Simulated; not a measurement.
# Bi: single points about a listed cell

How do energy, forces, pressure and gap of Bi change under further strains and shifts, swapped elements, distortions that keep the symmetry, other functionals? Each case is one self-consistent run.

Method: DFT PBE, scalar-relativistic, plane waves, PAW.

## (1) The system as given

Symmetry: I4/mmm, No. 139, tetragonal system. Conventional cell: a = 8.515 Å, b = 8.515 Å, c = 2.861 Å, α = 90.00°, β = 90.00°, γ = 90.00°. Bi (site symmetry 4/mmm) is surrounded by 2 Bi at 2.86 Å.

Structure file:

```
Bi
1.0
    -4.25748    4.25748    1.43056
     4.25748   -4.25748    1.43056
     4.25748    4.25748   -1.43056
Bi
1
Cartesian
  0.0000 0.0000 0.0000
```

The structure comes from the Materials Project (structure only).

## (2) A distortion that keeps the symmetry

The change: strain xx, yy, zz, yz, xz, xy = +3.5, +3.5, +0.5, +0.0, +0.0, +0.0 %.

The input, input.yaml:

```yaml
crystal:
  lattice:
    - [-4.4044502786, 4.4044502786, 1.4370301493]
    - [4.4044502786, -4.4044502786, 1.4370301493]
    - [4.4044502786, 4.4044502786, -1.4370301493]
  atoms:
    - { symbol: Bi, position: [0.0, 0.0, 0.0] }
basis:
  ecutwfc: 420
kpoints:
  mp_grid: { grid: [16, 16, 16] }
hamiltonian:
  xc: pbe
scf:
  occupations: { method: gaussian, width: 0.1 }
output:
  forces: true
  stress: true
  eigenvalues: true
```

Launch:

```console
$ dft run input.yaml --threads 1 --pin off --max-ram 1331MiB --backend cpu --events-out ev --progress --plain --runs-dir out
```

The program printed, shortened:

```text
Warning: RAYON_NUM_THREADS=1 ignored (pool sized by the plan → 1); use --threads N
[...]
Pseudopotentials: kind: paw
Pseudopotential: Bi, paw, valence charge 15, recommended cutoff 420 eV (normal), Bi.paw
Functional definition: PBE
[...]
Crystal: 1 atoms, lattice volume = 111.509 Å³
Basis set: ecut = 420 eV, 2193 PW (Γ), FFT grids on a1+a2, a2, a3, exchange–correlation on 40×90×90 points (8 copies of the dense FFT grid, shifted against one another)
Bands: 12, of which v1, the nominal top of the filled ones, is band 8 counted from 1 (7 counted from 0)
Symmetry: 16 space group operations
Space group: I4/mmm (ITA 139), of the structure as read, at distance tolerance 4.8e-5 Å
k-points: 349 of 4096
[...]
SCF iter   1: F=—  HF=-12395.434999 eV  |F-HF|=—  |Δ(HF+E_count)|=         —  Δρ=1.80e-3  dr2=1.17e-2  ethr=1.77e-3  ⟨swp⟩=6.0  Hψ=27889  notcnv=0
[...]
SCF iter   6: F=-12395.431732 eV  HF=-12395.431732 eV  |F-HF|=8.03e-9  |Δ(HF+E_count)|=   2.27e-8  Δρ=3.91e-6  dr2=2.03e-8  ethr=6.67e-10  ⟨swp⟩=8.3  Hψ=22777  notcnv=0
[...]
SCF converged after 6 iterations
Free energy (F): -12395.431732 eV
[...]
E sigma→0 (E₀):  -12395.426495 eV
Entropy (-TS):   -0.010474 eV (-10.474 meV/atom)
Fermi energy:    -0.258968 eV
[...]
--- Forces (eV/Å), atoms counted from 1 ---
  atom   1  Bi     0.00000000     0.00000000    -0.00000000
[...]
--- Stress (GPa, compression-positive) ---
       -0.054933       0.000000       0.000000
        0.000000      -0.054933       0.000000
        0.000000      -0.000000       0.622297
  P = ⅓ Tr σ = 0.1708 GPa (1.708 kbar)
--- Band table (eV; the first three rows and the last of 349) ---
  k-point 0: bands = ["-23.1676", "-22.6595", "-22.6595", "-22.5079", "-22.5079", "-11.8074", "-1.5203", "-1.5203", "2.6520", "4.4529", "6.8028", "7.4324"]
[...]
```

It took 43 s on 1 thread of an x86-64 CPU, shared host; peak memory 0.68 GiB.

## (3) A distortion that keeps the symmetry

What differs from the listed cell: strain xx, yy, zz, yz, xz, xy = -1.9, -1.9, +1.1, +0.0, +0.0, +0.0 %.

The input, input.yaml:

```yaml
crystal:
  lattice:
    - [-4.1766324168, 4.1766324168, 1.4463145096]
    - [4.1766324168, -4.1766324168, 1.4463145096]
    - [4.1766324168, 4.1766324168, -1.4463145096]
  atoms:
    - { symbol: Bi, position: [0.0, 0.0, 0.0] }
basis:
  ecutwfc: 420
kpoints:
  mp_grid: { grid: [16, 16, 16] }
hamiltonian:
  xc: pbe
scf:
  occupations: { method: gaussian, width: 0.1 }
output:
  forces: true
  stress: true
  eigenvalues: true
  populations: true
```

Launch:

```console
$ dft run input.yaml --threads 1 --pin off --max-ram 1331MiB --backend cpu --events-out ev --progress --plain --runs-dir out
```

The program printed, shortened:

```text
Warning: RAYON_NUM_THREADS=1 ignored (pool sized by the plan → 1); use --threads N
[...]
Pseudopotentials: kind: paw
Pseudopotential: Bi, paw, valence charge 15, recommended cutoff 420 eV (normal), Bi.paw
Functional definition: PBE
[...]
Crystal: 1 atoms, lattice volume = 100.920 Å³
Basis set: ecut = 420 eV, 1969 PW (Γ), FFT grids on a1+a2, a2, a3, exchange–correlation on 40×90×90 points (8 copies of the dense FFT grid, shifted against one another)
Bands: 12, of which v1, the nominal top of the filled ones, is band 8 counted from 1 (7 counted from 0)
Symmetry: 16 space group operations
Space group: I4/mmm (ITA 139), of the structure as read, at distance tolerance 4.7e-5 Å
k-points: 349 of 4096
[...]
SCF iter   1: F=—  HF=-12395.440855 eV  |F-HF|=—  |Δ(HF+E_count)|=         —  Δρ=1.21e-3  dr2=5.06e-3  ethr=1.77e-3  ⟨swp⟩=5.8  Hψ=27459  notcnv=0
[...]
SCF iter   6: F=-12395.439721 eV  HF=-12395.439721 eV  |F-HF|=2.34e-9  |Δ(HF+E_count)|=   2.12e-9  Δρ=3.08e-6  dr2=1.24e-8  ethr=6.67e-10  ⟨swp⟩=8.2  Hψ=22202  notcnv=0
[...]
SCF converged after 6 iterations
Free energy (F): -12395.439721 eV
[...]
E sigma→0 (E₀):  -12395.435642 eV
Entropy (-TS):   -0.008158 eV (-8.158 meV/atom)
Fermi energy:    0.240729 eV
[...]
--- Forces (eV/Å), atoms counted from 1 ---
  atom   1  Bi     0.00000000    -0.00000000     0.00000000
[...]
--- Stress (GPa, compression-positive) ---
       -0.101939       0.000000      -0.000000
        0.000000      -0.101939       0.000000
        0.000000       0.000000       0.588933
  P = ⅓ Tr σ = 0.1284 GPa (1.284 kbar)
--- Band table (eV; the first three rows and the last of 349) ---
  k-point 0: bands = ["-22.6168", "-22.1692", "-22.1692", "-22.0039", "-22.0039", "-11.2642", "-0.9427", "-0.9427", "3.0978", "4.9663", "7.7150", "8.3354"]
[...]
--- Löwdin populations: 1 site ---
  site symbol       q [e]
     0     Bi     14.9635
  spilling = 0.002436 (of n_electrons = 15.000000)
```

It took 48 s on 1 thread of an x86-64 CPU, shared host; peak memory 0.64 GiB.

By site:

```
atom  Löwdin electrons
 Bi1             14.96
```

## (4) Another functional, on a distorted cell: r2SCAN

The change: strain xx, yy, zz, yz, xz, xy = +1.6, +1.6, +3.1, +0.0, +0.0, +0.0 %.

The input, input.yaml:

```yaml
crystal:
  lattice:
    - [-4.3249630897, 4.3249630897, 1.4746968994]
    - [4.3249630897, -4.3249630897, 1.4746968994]
    - [4.3249630897, 4.3249630897, -1.4746968994]
  atoms:
    - { symbol: Bi, position: [0.0, 0.0, 0.0] }
basis:
  ecutwfc: 500
kpoints:
  mp_grid: { grid: [16, 16, 16] }
hamiltonian:
  xc: r2scan
scf:
  occupations: { method: gaussian, width: 0.1 }
output:
  forces: true
  stress: true
  eigenvalues: true
  populations: true
```

Launch:

```console
$ dft run input.yaml --threads 1 --pin off --max-ram 1331MiB --backend cpu --events-out ev --progress --plain --runs-dir out
```

The program printed, shortened:

```text
Warning: RAYON_NUM_THREADS=1 ignored (pool sized by the plan → 1); use --threads N
[...]
Pseudopotentials: kind: paw
Pseudopotential: Bi, paw, valence charge 15, recommended cutoff 500 eV (meta_gga), Bi.paw
Functional definition: r2SCAN
[...]
Crystal: 1 atoms, lattice volume = 110.339 Å³
Basis set: ecut = 500 eV, 2813 PW (Γ), FFT grids on a1+a2, a2, a3, exchange–correlation on 96×192×192 points (64 copies of the dense FFT grid, shifted against one another)
Bands: 12, of which v1, the nominal top of the filled ones, is band 8 counted from 1 (7 counted from 0)
Symmetry: 16 space group operations
Space group: I4/mmm (ITA 139), of the structure as read, at distance tolerance 4.8e-5 Å
k-points: 349 of 4096
[...]
SCF iter   1: F=—  HF=-12409.770914 eV  |F-HF|=—  |Δ(HF+E_count)|=         —  Δρ=1.89e-3  dr2=3.49e-3  dr2_τ=6.07e-4  ethr=1.77e-3  ⟨swp⟩=5.9  Hψ=27793  notcnv=0
[...]
SCF iter   6: F=-12409.777695 eV  HF=-12409.777695 eV  |F-HF|=6.36e-9  |Δ(HF+E_count)|=   1.89e-7  Δρ=2.15e-6  dr2=9.10e-9  dr2_τ=1.24e-10  ethr=6.67e-10  ⟨swp⟩=9.6  Hψ=23730  notcnv=0
[...]
SCF converged after 6 iterations
Free energy (F): -12409.777695 eV
[...]
E sigma→0 (E₀):  -12409.774128 eV
Entropy (-TS):   -0.007134 eV (-7.134 meV/atom)
Fermi energy:    -0.400147 eV
[...]
--- Forces (eV/Å), atoms counted from 1 ---
  atom   1  Bi    -0.00000000     0.00000000    -0.00000000
[...]
--- Stress (GPa, compression-positive) ---
       -0.166794       0.000000      -0.000000
        0.000000      -0.166794      -0.000000
       -0.000000      -0.000000      -1.679874
  P = ⅓ Tr σ = -0.6712 GPa (-6.712 kbar)
--- Band table (eV; the first three rows and the last of 349) ---
  k-point 0: bands = ["-23.8904", "-23.5057", "-23.5057", "-23.3420", "-23.3420", "-12.1685", "-1.5860", "-1.5860", "2.8820", "4.7818", "7.4410", "8.0326"]
[...]
--- Löwdin populations: 1 site ---
  site symbol       q [e]
     0     Bi     14.9648
  spilling = 0.002347 (of n_electrons = 15.000000)
```

Run time: 2 min. Hardware: 1 thread of an x86-64 CPU, shared host; peak memory 0.93 GiB.

By site:

```
atom  Löwdin electrons
 Bi1             14.96
```

## (5) Another functional, on a distorted cell: PBEsol

The change: strain xx, yy, zz, yz, xz, xy = +2.4, +2.4, +2.4, +0.0, +0.0, +0.0 %.

The input, input.yaml:

```yaml
crystal:
  lattice:
    - [-4.360853663, 4.360853663, 1.4652980939]
    - [4.360853663, -4.360853663, 1.4652980939]
    - [4.360853663, 4.360853663, -1.4652980939]
  atoms:
    - { symbol: Bi, position: [0.0, 0.0, 0.0] }
basis:
  ecutwfc: 420
kpoints:
  mp_grid: { grid: [16, 16, 16] }
hamiltonian:
  xc: pbesol
scf:
  occupations: { method: gaussian, width: 0.1 }
output:
  forces: true
  stress: true
  eigenvalues: true
```

Launch:

```console
$ dft run input.yaml --threads 1 --pin off --max-ram 1331MiB --backend cpu --events-out ev --progress --plain --runs-dir out
```

The program printed, shortened:

```text
Warning: RAYON_NUM_THREADS=1 ignored (pool sized by the plan → 1); use --threads N
[...]
Pseudopotentials: kind: paw
Pseudopotential: Bi, paw, valence charge 15, recommended cutoff 420 eV (normal), Bi.paw
Functional definition: PBEsol
[...]
Crystal: 1 atoms, lattice volume = 111.463 Å³
Basis set: ecut = 420 eV, 2161 PW (Γ), FFT grids on a1+a2, a2, a3, exchange–correlation on 40×90×90 points (8 copies of the dense FFT grid, shifted against one another)
Bands: 12, of which v1, the nominal top of the filled ones, is band 8 counted from 1 (7 counted from 0)
Symmetry: 16 space group operations
Space group: I4/mmm (ITA 139), of the structure as read, at distance tolerance 4.8e-5 Å
k-points: 349 of 4096
[...]
SCF iter   1: F=—  HF=-12240.675698 eV  |F-HF|=—  |Δ(HF+E_count)|=         —  Δρ=1.17e-3  dr2=2.16e-3  ethr=1.77e-3  ⟨swp⟩=5.9  Hψ=27810  notcnv=0
[...]
SCF iter   6: F=-12240.675943 eV  HF=-12240.675943 eV  |F-HF|=5.57e-10  |Δ(HF+E_count)|=   5.77e-8  Δρ=1.34e-6  dr2=2.32e-9  ethr=4.39e-10  ⟨swp⟩=5.9  Hψ=20639  notcnv=0
[...]
SCF converged after 6 iterations
Free energy (F): -12240.675943 eV
[...]
E sigma→0 (E₀):  -12240.672517 eV
Entropy (-TS):   -0.006853 eV (-6.853 meV/atom)
Fermi energy:    -0.355984 eV
[...]
--- Forces (eV/Å), atoms counted from 1 ---
  atom   1  Bi     0.00000000     0.00000000     0.00000000
[...]
--- Stress (GPa, compression-positive) ---
       -0.109184       0.000000       0.000000
        0.000000      -0.109184      -0.000000
        0.000000      -0.000000      -1.480586
  P = ⅓ Tr σ = -0.5663 GPa (-5.663 kbar)
--- Band table (eV; the first three rows and the last of 349) ---
  k-point 0: bands = ["-23.0478", "-22.6661", "-22.6661", "-22.5026", "-22.5026", "-11.7358", "-1.4808", "-1.4808", "2.6710", "4.4372", "6.8712", "7.5655"]
[...]
```

Run time: 44 s. Hardware: 1 thread of an x86-64 CPU, shared host; peak memory 0.69 GiB.

## (6) One element swapped, cell strained: Bi → As, first probe

The change: As takes all sites of Bi, and lengths are scaled by 0.882 as a first guess of the size; strain xx, yy, zz, yz, xz, xy = +1.9, +1.9, +7.9, +0.0, +0.0, +0.0 %.

The input, input.yaml:

```yaml
crystal:
  lattice:
    - [-3.8282469222, 3.8282469222, 1.3620785323]
    - [3.8282469222, -3.8282469222, 1.3620785323]
    - [3.8282469222, 3.8282469222, -1.3620785323]
  atoms:
    - { symbol: As, position: [0.0, 0.0, 0.0] }
basis:
  ecutwfc: 420
kpoints:
  mp_grid: { grid: [8, 8, 8] }
hamiltonian:
  xc: pbe
scf:
  occupations: { method: gaussian, width: 0.1 }
output:
  forces: true
  stress: true
  eigenvalues: true
```

Launch:

```console
$ dft run input.yaml --threads 1 --pin off --max-ram 1331MiB --backend cpu --events-out ev --progress --plain --runs-dir out
```

The program printed, shortened:

```text
[...]
SCF converged after 6 iterations
Free energy (F): -4854.572581 eV
[...]
E sigma→0 (E₀):  -4854.567142 eV
Entropy (-TS):   -0.010878 eV (-10.878 meV/atom)
Fermi energy:    -1.376971 eV
[...]
--- Forces (eV/Å), atoms counted from 1 ---
  atom   1  As     0.00000000     0.00000000    -0.00000000
[...]
--- Stress (GPa, compression-positive) ---
       -0.244570      -0.000000      -0.000000
       -0.000000      -0.244570      -0.000000
       -0.000000      -0.000000     -12.243217
  P = ⅓ Tr σ = -4.2441 GPa (-42.441 kbar)
--- Band table (eV; the first three rows and the last of 59) ---
  k-point 0: bands = ["-37.0286", "-36.9474", "-36.9474", "-36.9116", "-36.9116", "-12.3280", "-2.3695", "-2.3695", "2.4747", "4.6850", "5.6437", "7.6649"]
[...]
```

Run time: 6 s. Hardware: 1 thread of an x86-64 CPU, shared host; peak memory 0.37 GiB.

## (7) Substitution of an element, cell strained: Bi → As

input.yaml: that of step 6 with these lines changed.

```diff
@@ -10,3 +10,3 @@
 kpoints:
-  mp_grid: { grid: [8, 8, 8] }
+  mp_grid: { grid: [16, 16, 16] }
 hamiltonian:
```

Launch:

```console
$ dft run input.yaml --threads 1 --pin off --max-ram 1331MiB --backend cpu --events-out ev --progress --plain --runs-dir out
```

The program printed, shortened:

```text
Warning: RAYON_NUM_THREADS=1 ignored (pool sized by the plan → 1); use --threads N
[...]
Pseudopotentials: kind: paw
Pseudopotential: As, paw, valence charge 15, recommended cutoff 420 eV (normal), As.paw
Functional definition: PBE
[...]
Crystal: 1 atoms, lattice volume = 79.848 Å³
Basis set: ecut = 420 eV, 1593 PW (Γ), FFT grids on a1+a2, a2, a3, exchange–correlation on 40×80×80 points (8 copies of the dense FFT grid, shifted against one another)
Bands: 12, of which v1, the nominal top of the filled ones, is band 8 counted from 1 (7 counted from 0)
Symmetry: 16 space group operations
Space group: I4/mmm (ITA 139), of the structure as read, at distance tolerance 4.3e-5 Å
k-points: 349 of 4096
[...]
SCF iter   1: F=—  HF=-4854.567752 eV  |F-HF|=—  |Δ(HF+E_count)|=         —  Δρ=1.04e-3  dr2=1.66e-3  ethr=1.77e-3  ⟨swp⟩=5.0  Hψ=23655  notcnv=0
[...]
SCF iter   6: F=-4854.568955 eV  HF=-4854.568955 eV  |F-HF|=1.87e-9  |Δ(HF+E_count)|=   3.49e-8  Δρ=8.87e-7  dr2=5.36e-10  ethr=1.53e-10  ⟨swp⟩=3.4  Hψ=14724  notcnv=0
[...]
SCF converged after 6 iterations
Free energy (F): -4854.568955 eV
[...]
E sigma→0 (E₀):  -4854.566270 eV
Entropy (-TS):   -0.005369 eV (-5.369 meV/atom)
Fermi energy:    -1.296095 eV
[...]
--- Forces (eV/Å), atoms counted from 1 ---
  atom   1  As     0.00000000     0.00000000    -0.00000000
[...]
--- Stress (GPa, compression-positive) ---
       -0.119472       0.000000       0.000000
        0.000000      -0.119472       0.000000
       -0.000000       0.000000     -10.656419
  P = ⅓ Tr σ = -3.6318 GPa (-36.318 kbar)
--- Band table (eV; the first three rows and the last of 349) ---
  k-point 0: bands = ["-36.7988", "-36.7571", "-36.7570", "-36.7376", "-36.7376", "-12.1722", "-2.2847", "-2.2847", "2.4782", "4.6947", "5.8429", "7.6913"]
[...]
```

Wall time 30 s (1 thread of an x86-64 CPU, shared host); peak memory 0.58 GiB.

## (8) All points side by side

| step | case | energy (meV/atom) | pressure (GPa) | largest force (eV/Å) | gap on the mesh (eV) |
| --- | --- | --- | --- | --- | --- |
| 2 | a distortion that keeps the symmetry | +0.0 | 0.2 | 0.00 | 0.00 |
| 3 | a distortion that keeps the symmetry | -9.1 | 0.1 | 0.00 | 0.00 |
| 4 | another functional, on a distorted cell: r2SCAN | n/a | -0.7 | 0.00 | 0.00 |
| 5 | another functional, on a distorted cell: PBEsol | n/a | -0.6 | 0.00 | 0.00 |
| 7 | substitution of an element, cell strained: Bi → As | n/a | -3.6 | 0.00 | 0.00 |

Energies are counted from step 2, with the smearing taken to zero. Other atoms or functionals have another zero of energy (n/a). A gap of 0.00 means none on the mesh at this level.

In words: The distorted cells of the listed formula and level show no gap on the mesh. Spin-orbit coupling is left out for Bi.
